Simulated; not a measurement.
# AlN with one N vacancy: an atom moving towards a vacancy, part 2 of 4

How does the energy of AlN with one N vacancy (15 atoms in the cell, cell charge +3) change over two coordinates at once? A grid of runs gives the map.

DFT LDA, scalar-relativistic, plane waves, PAW.

## 4. The relaxation

File input.yaml:

```yaml
crystal:
  lattice:
    - [0.0, 2.0052123018, 2.0052123018]
    - [2.0052123018, 0.0, 2.0052123018]
    - [2.0052123018, 2.0052123018, 0.0]
  atoms:
    - { symbol: Al, position: [0.5, 0.5, 0.5] }
    - { symbol: "N", position: [0.0, 0.0, 0.0] }
basis:
  ecutwfc: 420
kpoints:
  mp_grid: { grid: [10, 10, 10] }
hamiltonian:
  xc: lda
  pseudopotentials: { kind: paw }
scf:
  occupations: { method: gaussian, width: 0.02 }
output:
  forces: true
  stress: true
  eigenvalues: true
  write_density: true
  write_potential: true
  elf: true
  volumetric_format: npy
relax:
  adjacent_minimum: "off"
  f_tol: 0.005
  max_steps: 80
  cell: { stress_tol: 0.05 }
```

Started as:

```bash
$ dft run input.yaml --threads 4 --pin off --max-ram 8192MiB --backend cpu --events-out ev --progress --plain --runs-dir out
```

The log of the run:

```text
Warning: RAYON_NUM_THREADS=4 ignored (pool sized by the plan → 4); use --threads N
Engine: dft, aarch64-unknown-linux-gnu
Pseudopotentials: kind: paw
Pseudopotential: Al, paw, valence charge 3, recommended cutoff 420 eV (normal), Al.paw
Pseudopotential: N, paw, valence charge 5, recommended cutoff 420 eV (normal), N.paw
Functional definition: SPW92
  exchange = slater_x
  correlation = pw_c
Crystal: 2 atoms, lattice volume = 16.125 Å³
Basis set: ecut = 420 eV, 331 PW (Γ)
Bands: 8, of which v1, the nominal top of the filled ones, is band 4 counted from 1 (3 counted from 0)
Symmetry: 48 space group operations
Space group: Fm-3m (ITA 225), of the structure as read, at distance tolerance 2.5e-5 Å
k-points: 47 of 1000
Non-local potential: Al, projectors of the file, l = 0: 2, l = 1: 2, l = 2: 1
Non-local potential: N, projectors of the file, l = 0: 2, l = 1: 2, l = 2: 1
PAW form: soft (Blöchl's): semilocal exchange-correlation on the pseudo side does not see the compensation charge
PAW frozen core: Al, regenerated for the run's functional, and the local potential with it (the file was generated under x = pbe(κ = 0.804, μ = 0.2195149727645171), c = pbe(β = 0.06672455060314922))
PAW frozen core: N, regenerated for the run's functional, and the local potential with it (the file was generated under x = pbe(κ = 0.804, μ = 0.2195149727645171), c = pbe(β = 0.06672455060314922))
PAW one-centre angular grid: Al, 110 points (default); XC on 64 Gauss nodes
PAW one-centre angular grid: N, 110 points (default); XC on 64 Gauss nodes
Initial density: superposition of atomic densities (neutral atoms: chi_scale 0, normalization atom), corrected by the library's trained network
Initial wavefunctions: pseudopotential atomic-orbital guess
Functional: x = slater, c = lda
SCF iter   1: F=—  HF=-889.668239 eV  |F-HF|=—  |Δ(HF+E_count)|=         —  Δρ=9.91e-3  dr2=1.59e-2  ethr=1.77e-3  ⟨swp⟩=4.9  Hψ=2650  notcnv=0
preconditioner: auto → none  [insulator: Δε(μ)=4.573 eV  Ē_g=16.884 eV  σ=0.020 eV  W_gap=1.00  n_scr=0 (ndim 8)  ℏωp=26.2 eV  f_vac=0.000  D(μ)=0.00/eV (n_scr^D=0)  ε∞_Penn≈3.4]
SCF iter   2: F=—  HF=-889.663313 eV  |F-HF|=—  |Δ(HF+E_count)|=   4.93e-3  Δρ=4.64e-3  dr2=1.55e-3  ethr=1.98e-4  ⟨swp⟩=2.3  Hψ=986  notcnv=0
SCF iter   3: F=—  HF=-889.662792 eV  |F-HF|=—  |Δ(HF+E_count)|=   5.21e-4  Δρ=1.67e-3  dr2=1.66e-4  ethr=1.94e-5  ⟨swp⟩=2.4  Hψ=698  notcnv=0
SCF iter   4: F=—  HF=-889.662720 eV  |F-HF|=—  |Δ(HF+E_count)|=   7.22e-5  Δρ=1.67e-4  dr2=1.48e-6  ethr=2.07e-6  ⟨swp⟩=2.0  Hψ=509  notcnv=0
SCF iter   5: F=—  HF=-889.662719 eV  |F-HF|=—  |Δ(HF+E_count)|=   8.09e-7  Δρ=9.13e-6  dr2=4.54e-9  ethr=1.85e-8  ⟨swp⟩=2.0  Hψ=558  notcnv=0
SCF iter   6: F=-889.662719 eV  HF=-889.662719 eV  |F-HF|=5.68e-12  |Δ(HF+E_count)|=   1.33e-9  Δρ=5.73e-7  dr2=2.08e-11  ethr=5.67e-11  ⟨swp⟩=5.1  Hψ=1944  notcnv=0
SCF 1 converged in 6 iterations: F = -889.662719 eV  dr2 = 2.08e-11
relax step   1: F+E_penalty+E_count = -889.66271910 eV  Δ(F+E_penalty+E_count) = +0.000e0 eV  max|allowed force component| = 1.315e-30 eV/Å  Δτ_max = 0.0000 Å  P = +0.108 GPa  Ω = 16.125 Å³  (6 SCF iters, dr2 threshold 1.00e-7 eV, accepted)
Crystal: 2 atoms, lattice volume = 16.128 Å³
Initial density: handed on by an earlier stage of this run
Initial wavefunctions: those handed on with the density
iter 1 solved again at ethr=3.46e-9 eV; its pass at ethr=3.10e-3 eV (dr2=2.77e-7 eV) is discarded
SCF iter   1: F=—  HF=-889.662707 eV  |F-HF|=—  |Δ(HF+E_count)|=         —  Δρ=4.12e-5  dr2=2.77e-7  ethr=3.46e-9  ⟨swp⟩=1.0  Hψ=2892  notcnv=0
preconditioner: auto → none  [insulator: Δε(μ)=4.709 eV  Ē_g=16.941 eV  σ=0.020 eV  W_gap=1.00  n_scr=0 (ndim 8)  ℏωp=26.2 eV  f_vac=0.000  D(μ)=0.00/eV (n_scr^D=0)  ε∞_Penn≈3.4]
SCF iter   2: F=-889.662707 eV  HF=-889.662707 eV  |F-HF|=2.34e-8  |Δ(HF+E_count)|=   8.73e-8  Δρ=1.57e-5  dr2=2.43e-8  ethr=3.66e-10  ⟨swp⟩=5.0  Hψ=1830  notcnv=0
SCF 2 converged in 2 iterations: F = -889.662707 eV  dr2 = 2.43e-8
relax step   2: F+E_penalty+E_count = -889.66270706 eV  Δ(F+E_penalty+E_count) = +1.204e-5 eV  max|allowed force component| = 4.602e-31 eV/Å  Δτ_max = 0.0000 Å  P = +0.057 GPa  Ω = 16.128 Å³  energy of the carried Pulay correction = -1.350e-5 eV  (2 SCF iters, dr2 threshold 2.93e-8 eV, accepted)
Crystal: 2 atoms, lattice volume = 16.131 Å³
iter 1 solved again at ethr=2.63e-9 eV; its pass at ethr=3.10e-3 eV (dr2=2.11e-7 eV) is discarded
SCF iter   1: F=—  HF=-889.662693 eV  |F-HF|=—  |Δ(HF+E_count)|=         —  Δρ=3.46e-5  dr2=2.11e-7  ethr=2.63e-9  ⟨swp⟩=1.0  Hψ=2891  notcnv=0
preconditioner: auto → none  [insulator: Δε(μ)=4.707 eV  Ē_g=16.939 eV  σ=0.020 eV  W_gap=1.00  n_scr=0 (ndim 8)  ℏωp=26.1 eV  f_vac=0.000  D(μ)=0.00/eV (n_scr^D=0)  ε∞_Penn≈3.4]
SCF iter   2: F=—  HF=-889.662692 eV  |F-HF|=—  |Δ(HF+E_count)|=   7.87e-8  Δρ=1.59e-5  dr2=2.00e-8  ethr=2.63e-9  ⟨swp⟩=2.3  Hψ=527  notcnv=0
SCF iter   3: F=-889.662692 eV  HF=-889.662692 eV  |F-HF|=2.87e-9  |Δ(HF+E_count)|=   1.08e-8  Δρ=4.74e-6  dr2=2.40e-9  ethr=1.03e-10  ⟨swp⟩=6.1  Hψ=1486  notcnv=0
SCF 3 converged in 3 iterations: F = -889.662692 eV  dr2 = 2.40e-9
relax step   3: F+E_penalty+E_count = -889.66269247 eV  Δ(F+E_penalty+E_count) = +1.459e-5 eV  max|allowed force component| = 2.958e-31 eV/Å  Δτ_max = 0.0000 Å  P = +0.002 GPa  Ω = 16.131 Å³  energy of the carried Pulay correction = -2.870e-5 eV  (3 SCF iters, dr2 threshold 8.21e-9 eV, accepted)
Initial wavefunctions: pseudopotential atomic-orbital guess (no wavefunctions were taken with the density)
iter 1 solved again at ethr=1.32e-8 eV; its pass at ethr=3.10e-3 eV (dr2=1.06e-6 eV) is discarded
SCF iter   1: F=—  HF=-889.662728 eV  |F-HF|=—  |Δ(HF+E_count)|=         —  Δρ=6.63e-6  dr2=2.82e-9  ethr=1.32e-8  ⟨swp⟩=3.0  Hψ=3843  notcnv=0
preconditioner: auto → none  [insulator: Δε(μ)=4.708 eV  Ē_g=16.939 eV  σ=0.020 eV  W_gap=1.00  n_scr=0 (ndim 8)  ℏωp=26.1 eV  f_vac=0.000  D(μ)=0.00/eV (n_scr^D=0)  ε∞_Penn≈3.4]
SCF iter   2: F=—  HF=-889.662728 eV  |F-HF|=—  |Δ(HF+E_count)|=   2.55e-9  Δρ=3.35e-6  dr2=5.97e-10  ethr=3.53e-11  ⟨swp⟩=1.5  Hψ=425  notcnv=0
SCF iter   3: F=—  HF=-889.662728 eV  |F-HF|=—  |Δ(HF+E_count)|=  5.55e-10  Δρ=1.17e-6  dr2=1.87e-10  ethr=7.47e-12  ⟨swp⟩=2.6  Hψ=538  notcnv=0
SCF iter   4: F=-889.662728 eV  HF=-889.662728 eV  |F-HF|=2.27e-13  |Δ(HF+E_count)|=  6.07e-11  Δρ=8.27e-8  dr2=2.68e-13  ethr=1.00e-12  ⟨swp⟩=3.7  Hψ=1639  notcnv=0
SCF 4 converged in 4 iterations: F = -889.662728 eV  dr2 = 2.68e-13
relax step   4: F+E_penalty+E_count = -889.66272803 eV  Δ(F+E_penalty+E_count) = -3.556e-5 eV  max|allowed force component| = 3.040e-31 eV/Å  Δτ_max = 0.0000 Å  P = +0.005 GPa  Ω = 16.131 Å³  stress off target by 5.02e-3 GPa  SCF on the basis re-selected at this cell (its energy is not comparable with the rows above)  (4 SCF iters)
basis re-selected at this cell: Δ(F+E_penalty+E_count) = -3.556e-5 eV, ΔP = +0.003 GPa vs the last step (what re-selecting the basis moved, of the pressure what is left beyond the Pulay correction that the steps carried, after the strain that the cell walked since its last selection, with what the two solves' SCF thresholds leave and, on support functions, any second-order correction that the steps lacked; it is no measure of the basis error at this ecutwfc). This SCF's stress stands 5.02e-3 GPa from its target on what of the cell is left free (relax.cell.stress_tol is 5.00e-2 GPa) and its largest allowed force component is 3.04e-31 eV/Å (relax.f_tol is 5.00e-3 eV/Å): within both
SCF converged after 4 iterations
Free energy (F): -889.662728 eV
Harris-Foulkes:  -889.662728 eV  (|F-HF|=2.27e-13)
Internal energy: -889.662728 eV  (E = F + TS)
E sigma→0 (E₀):  -889.662728 eV
Fermi energy:    13.636966 eV
--- Per-component energies (eV) ---
  E_band       = 38.939344
  E_kinetic    = 163.664669
  E_local      = -167.659038  (includes V_loc(G=0)·N_el)
  E_nonlocal   = 56.398172
  E_hartree    = 60.542079
  E_xc         = -102.438196
  E_vxc        = -110.047066  (∫ρ·V_xc dr)
  E_paw        = -561.800011  (= ΣΔE_a)
  E_vpaw       = -24.501646  (= ΣTr[D̂ρ^β])
  E_aug_tail   = 0.000091  (compensation charges beyond the density's cutoff)
  E_ewald      = -338.506255
  E_core_change = 0.135761  (= ΣΔE_core)
  E_smearing   = -0.000000  (= −TS)
  E_closure    = 0.000000  (closes the sum)
  Σ components = -889.662728   (vs F -889.662728, Δ=0.00e0)
--- Forces (eV/Å), atoms counted from 1 ---
  atom   1  Al     0.00000000     0.00000000     0.00000000
  atom   2  N     -0.00000000     0.00000000    -0.00000000
  max |Σ_I F_I| component: 2.55e-31 eV/Å
--- Stress (GPa, compression-positive) ---
        0.005025      -0.000000       0.000000
       -0.000000       0.005025      -0.000000
        0.000000       0.000000       0.005025
  P = ⅓ Tr σ = 0.0050 GPa (0.050 kbar)
--- Band table (eV; the first three rows and the last of 47) ---
  k-point 0: bands = ["-6.3356", "11.2831", "11.2831", "11.2831", "17.3876", "23.3281", "23.3281", "23.3281"]
  k-point 1: bands = ["-6.1237", "10.2768", "11.1547", "11.1547", "17.9732", "22.4723", "23.6406", "23.6406"]
  k-point 2: bands = ["-5.5060", "8.1125", "10.8426", "10.8426", "18.5037", "22.0899", "23.8828", "23.8828"]
  k-point 46: bands = ["-1.7095", "4.8338", "6.1266", "7.3731", "18.9769", "20.5416", "23.3189", "24.2655"]
--- Relaxed structure (3 steps of the walk, 3 accepted, 1 SCFs on fresh bases) ---
  F+E_penalty+E_count = -889.66272803 eV   max|allowed force component| = 3.040e-31 eV/Å   (the final SCF, on the basis selected at the relaxed cell)
  cell:  # Å, volume = 16.1315 Å³
    - [1.4330733842518846e-34, 2.0054623689314948, 2.0054623689314948]
    - [2.0054623689314948, 3.1332930439101005e-35, 2.0054623689314948]
    - [2.0054623689314948, 2.0054623689314948, 3.020245696866792e-34]
  atoms:
    - { symbol: Al, position: [0.5, 0.5, 0.5] }
    - { symbol: N, position: [-3.251563600875918e-36, 2.2198174582901485e-36, 1.4694566273192285e-36] }
```

Wall time 1.9 s (4 threads of Arm Neoverse N1, shared host); peak memory 0.27 GiB.

Relaxation path:

| step | E - E(step 1) (eV/cell) | largest force component (eV/Å) | pressure (GPa) | volume (Å³) |
| --- | --- | --- | --- | --- |
| 1 | 0.0000 | 0.0000 | 0.11 | 16.13 |
| 2 | 0.0000 | 0.0000 | 0.06 | 16.13 |
| 3 | 0.0000 | 0.0000 | 0.00 | 16.13 |
| 4 | 0.0000 | 0.0000 | 0.01 | 16.13 |

Step 1 is the start. Step 4 repeats the geometry before it on a plane-wave basis chosen anew for that cell, so its energy need not be comparable with the rows above.

Lengths and angles in the start's conventional setting:

|  | before | after | change |
| --- | --- | --- | --- |
| a (Å) | 4.010 | 4.011 | 0.0 % |
| b (Å) | 4.010 | 4.011 | 0.0 % |
| c (Å) | 4.010 | 4.011 | 0.0 % |
| volume (Å³/atom) | 8.06 | 8.07 | 0.0 % |
| shortest distance (Å) | 2.005 | 2.005 | 0.0 % |
| space group (0.01 Å) | Fm-3m | Fm-3m | same |

The run keeps the 48 symmetry operations of the start, so it could not have lowered the symmetry.

Axes a, b and c in the maps are those of this run's conventional cell (a, b, c = 4.011, 4.011, 4.011 Å).

Density in a lattice plane of the grid's cell (edges 4.01 and 4.01 Å, at 0.000 of the third edge), which holds Al and N.

Ten even steps from ' ' (0.05 e/Å³) to '@' (3.66 e/Å³):
```
@@@@%%++--::..                      ..::--++%%@@
%%##++--::....                      ....::--++##
====--::....                          ....::--==
::::......                              ......::
......              ..........              ....
                ......::::::......              
              ....::--======--::....            
            ....::--++##%%##++--::....          
            ..::--++%%@@@@@@%%++--::..          
            ..::--**%%@@@@@@%%**--::..          
            ..::--++%%@@@@@@%%++--::..          
            ....::--++##%%##++--::....          
              ....::--======--::....            
                ......::::::......              
......              ..........              ....
::::......                              ......::
====--::....                          ....::--==
%%##++--::....                      ....::--++##
@@@@%%++--::..                      ..::--++%%@@
@@@@%%**--::..                      ..::--**%%@@
```
Columns run along the first of these edges and rows up along the second, over one cell in 24 and 20 even steps from the bottom left corner. Atoms in the plane (fractional): Al at (0.00, 0.50), Al at (0.50, 1.00), N at (0.00, 0.00), N at (0.50, 0.50).

ELF in the same plane.

Values, 12 rows by 12 columns:
```
0.48 0.71 0.81 0.68 0.25 0.01 0.01 0.01 0.25 0.68 0.81 0.71
0.83 0.81 0.66 0.37 0.20 0.25 0.34 0.25 0.20 0.37 0.66 0.81
0.79 0.68 0.37 0.21 0.37 0.68 0.79 0.68 0.37 0.21 0.37 0.68
0.34 0.25 0.20 0.37 0.66 0.81 0.83 0.81 0.66 0.37 0.20 0.25
0.01 0.01 0.25 0.68 0.81 0.71 0.48 0.71 0.81 0.68 0.25 0.01
0.03 0.01 0.34 0.79 0.83 0.48 0.00 0.48 0.83 0.79 0.34 0.01
0.01 0.01 0.25 0.68 0.81 0.71 0.48 0.71 0.81 0.68 0.25 0.01
0.34 0.25 0.20 0.37 0.66 0.81 0.83 0.81 0.66 0.37 0.20 0.25
0.79 0.68 0.37 0.21 0.37 0.68 0.79 0.68 0.37 0.21 0.37 0.68
0.83 0.81 0.66 0.37 0.20 0.25 0.34 0.25 0.20 0.37 0.66 0.81
0.48 0.71 0.81 0.68 0.25 0.01 0.01 0.01 0.25 0.68 0.81 0.71
0.00 0.48 0.83 0.79 0.34 0.01 0.03 0.01 0.34 0.79 0.83 0.48
```
Columns run along the first of these edges and rows up along the second, over one cell in 12 and 12 even steps from the bottom left corner. Atoms in the plane (fractional): Al at (0.00, 0.50), Al at (0.50, 1.00), N at (0.00, 0.00), N at (0.50, 0.50).

Both are smooth fields of the valence electrons: close to the nuclei they are not physical.

Outside the cores ELF peaks at 0.85 in the shell around N, 0.7 Å from N.

## 5. Variant: mp_grid.grid [8, 8, 8], occupations.method tetrahedron, ecutwfc left out, width left out

File input.yaml:

```yaml
crystal:
  lattice:
    - [0.0, 2.0054623689, 2.0054623689]
    - [2.0054623689, 0.0, 2.0054623689]
    - [2.0054623689, 2.0054623689, 0.0]
  atoms:
    - { symbol: Al, position: [0.5, 0.5, 0.5] }
    - { symbol: "N", position: [0.0, 0.0, 0.0] }
kpoints:
  mp_grid: { grid: [8, 8, 8] }
hamiltonian:
  xc: lda
  pseudopotentials: { kind: paw }
scf:
  occupations: { method: tetrahedron }
output:
  forces: true
  eigenvalues: true
  stress: true
```

Started as:

```bash
$ dft run input.yaml --threads 4 --pin off --max-ram 8192MiB --backend cpu --events-out ev --progress --plain --runs-dir out
```

The log of the run (excerpt; [...] marks lines left out):

```text
Warning: output.forces, output.stress, relax.cell or npt_langevin: where a Kohn–Sham band that disperses or a degenerate level is filled in part under the method tetrahedron, the forces or the stress that this run publishes need not agree with its energy (scf.occupations.method in the [...]
Warning: RAYON_NUM_THREADS=4 ignored (pool sized by the plan → 4); use --threads N
[...]
[... 3 set-up lines as earlier in the session ...]
[...]
Free energy (F): -889.662294 eV
[...]
E sigma→0 (E₀):  -889.662294 eV
Fermi energy:    11.283625 eV
[...]
--- Forces (eV/Å), atoms counted from 1 ---
  atom   1  Al     0.00000000     0.00000000     0.00000000
  atom   2  N     -0.00000000     0.00000000     0.00000000
[...]
--- Stress (GPa, compression-positive) ---
        0.005525       0.000000       0.000000
        0.000000       0.005525       0.000000
       -0.000000       0.000000       0.005525
  P = ⅓ Tr σ = 0.0055 GPa (0.055 kbar)
--- Band table (eV; the first three rows and the last of 29) ---
  k-point 0: bands = ["-6.3353", "11.2836", "11.2836", "11.2836", "17.3878", "23.3281", "23.3281", "23.3281"]
[...]
```

Wall time 0.5 s (4 threads of Arm Neoverse N1, shared host); peak memory 0.23 GiB.

| run | ending | energy change | pressure (GPa) | gap (eV) | force (eV/Å) | cycles | time |
| --- | --- | --- | --- | --- | --- | --- | --- |
| step 4 | converged | 0 | 0.0 | 4.71 | 0.00 | - | 1.9 s |
| variant | converged | +0.2 meV/atom (σ→0) | 0.0 | 4.71 | 0.00 | 6 | 0.5 s |

Changing the k-point mesh and smearing hardly moves the energy: +0.2 meV/atom.

(Part 2 of 4 ends here.)
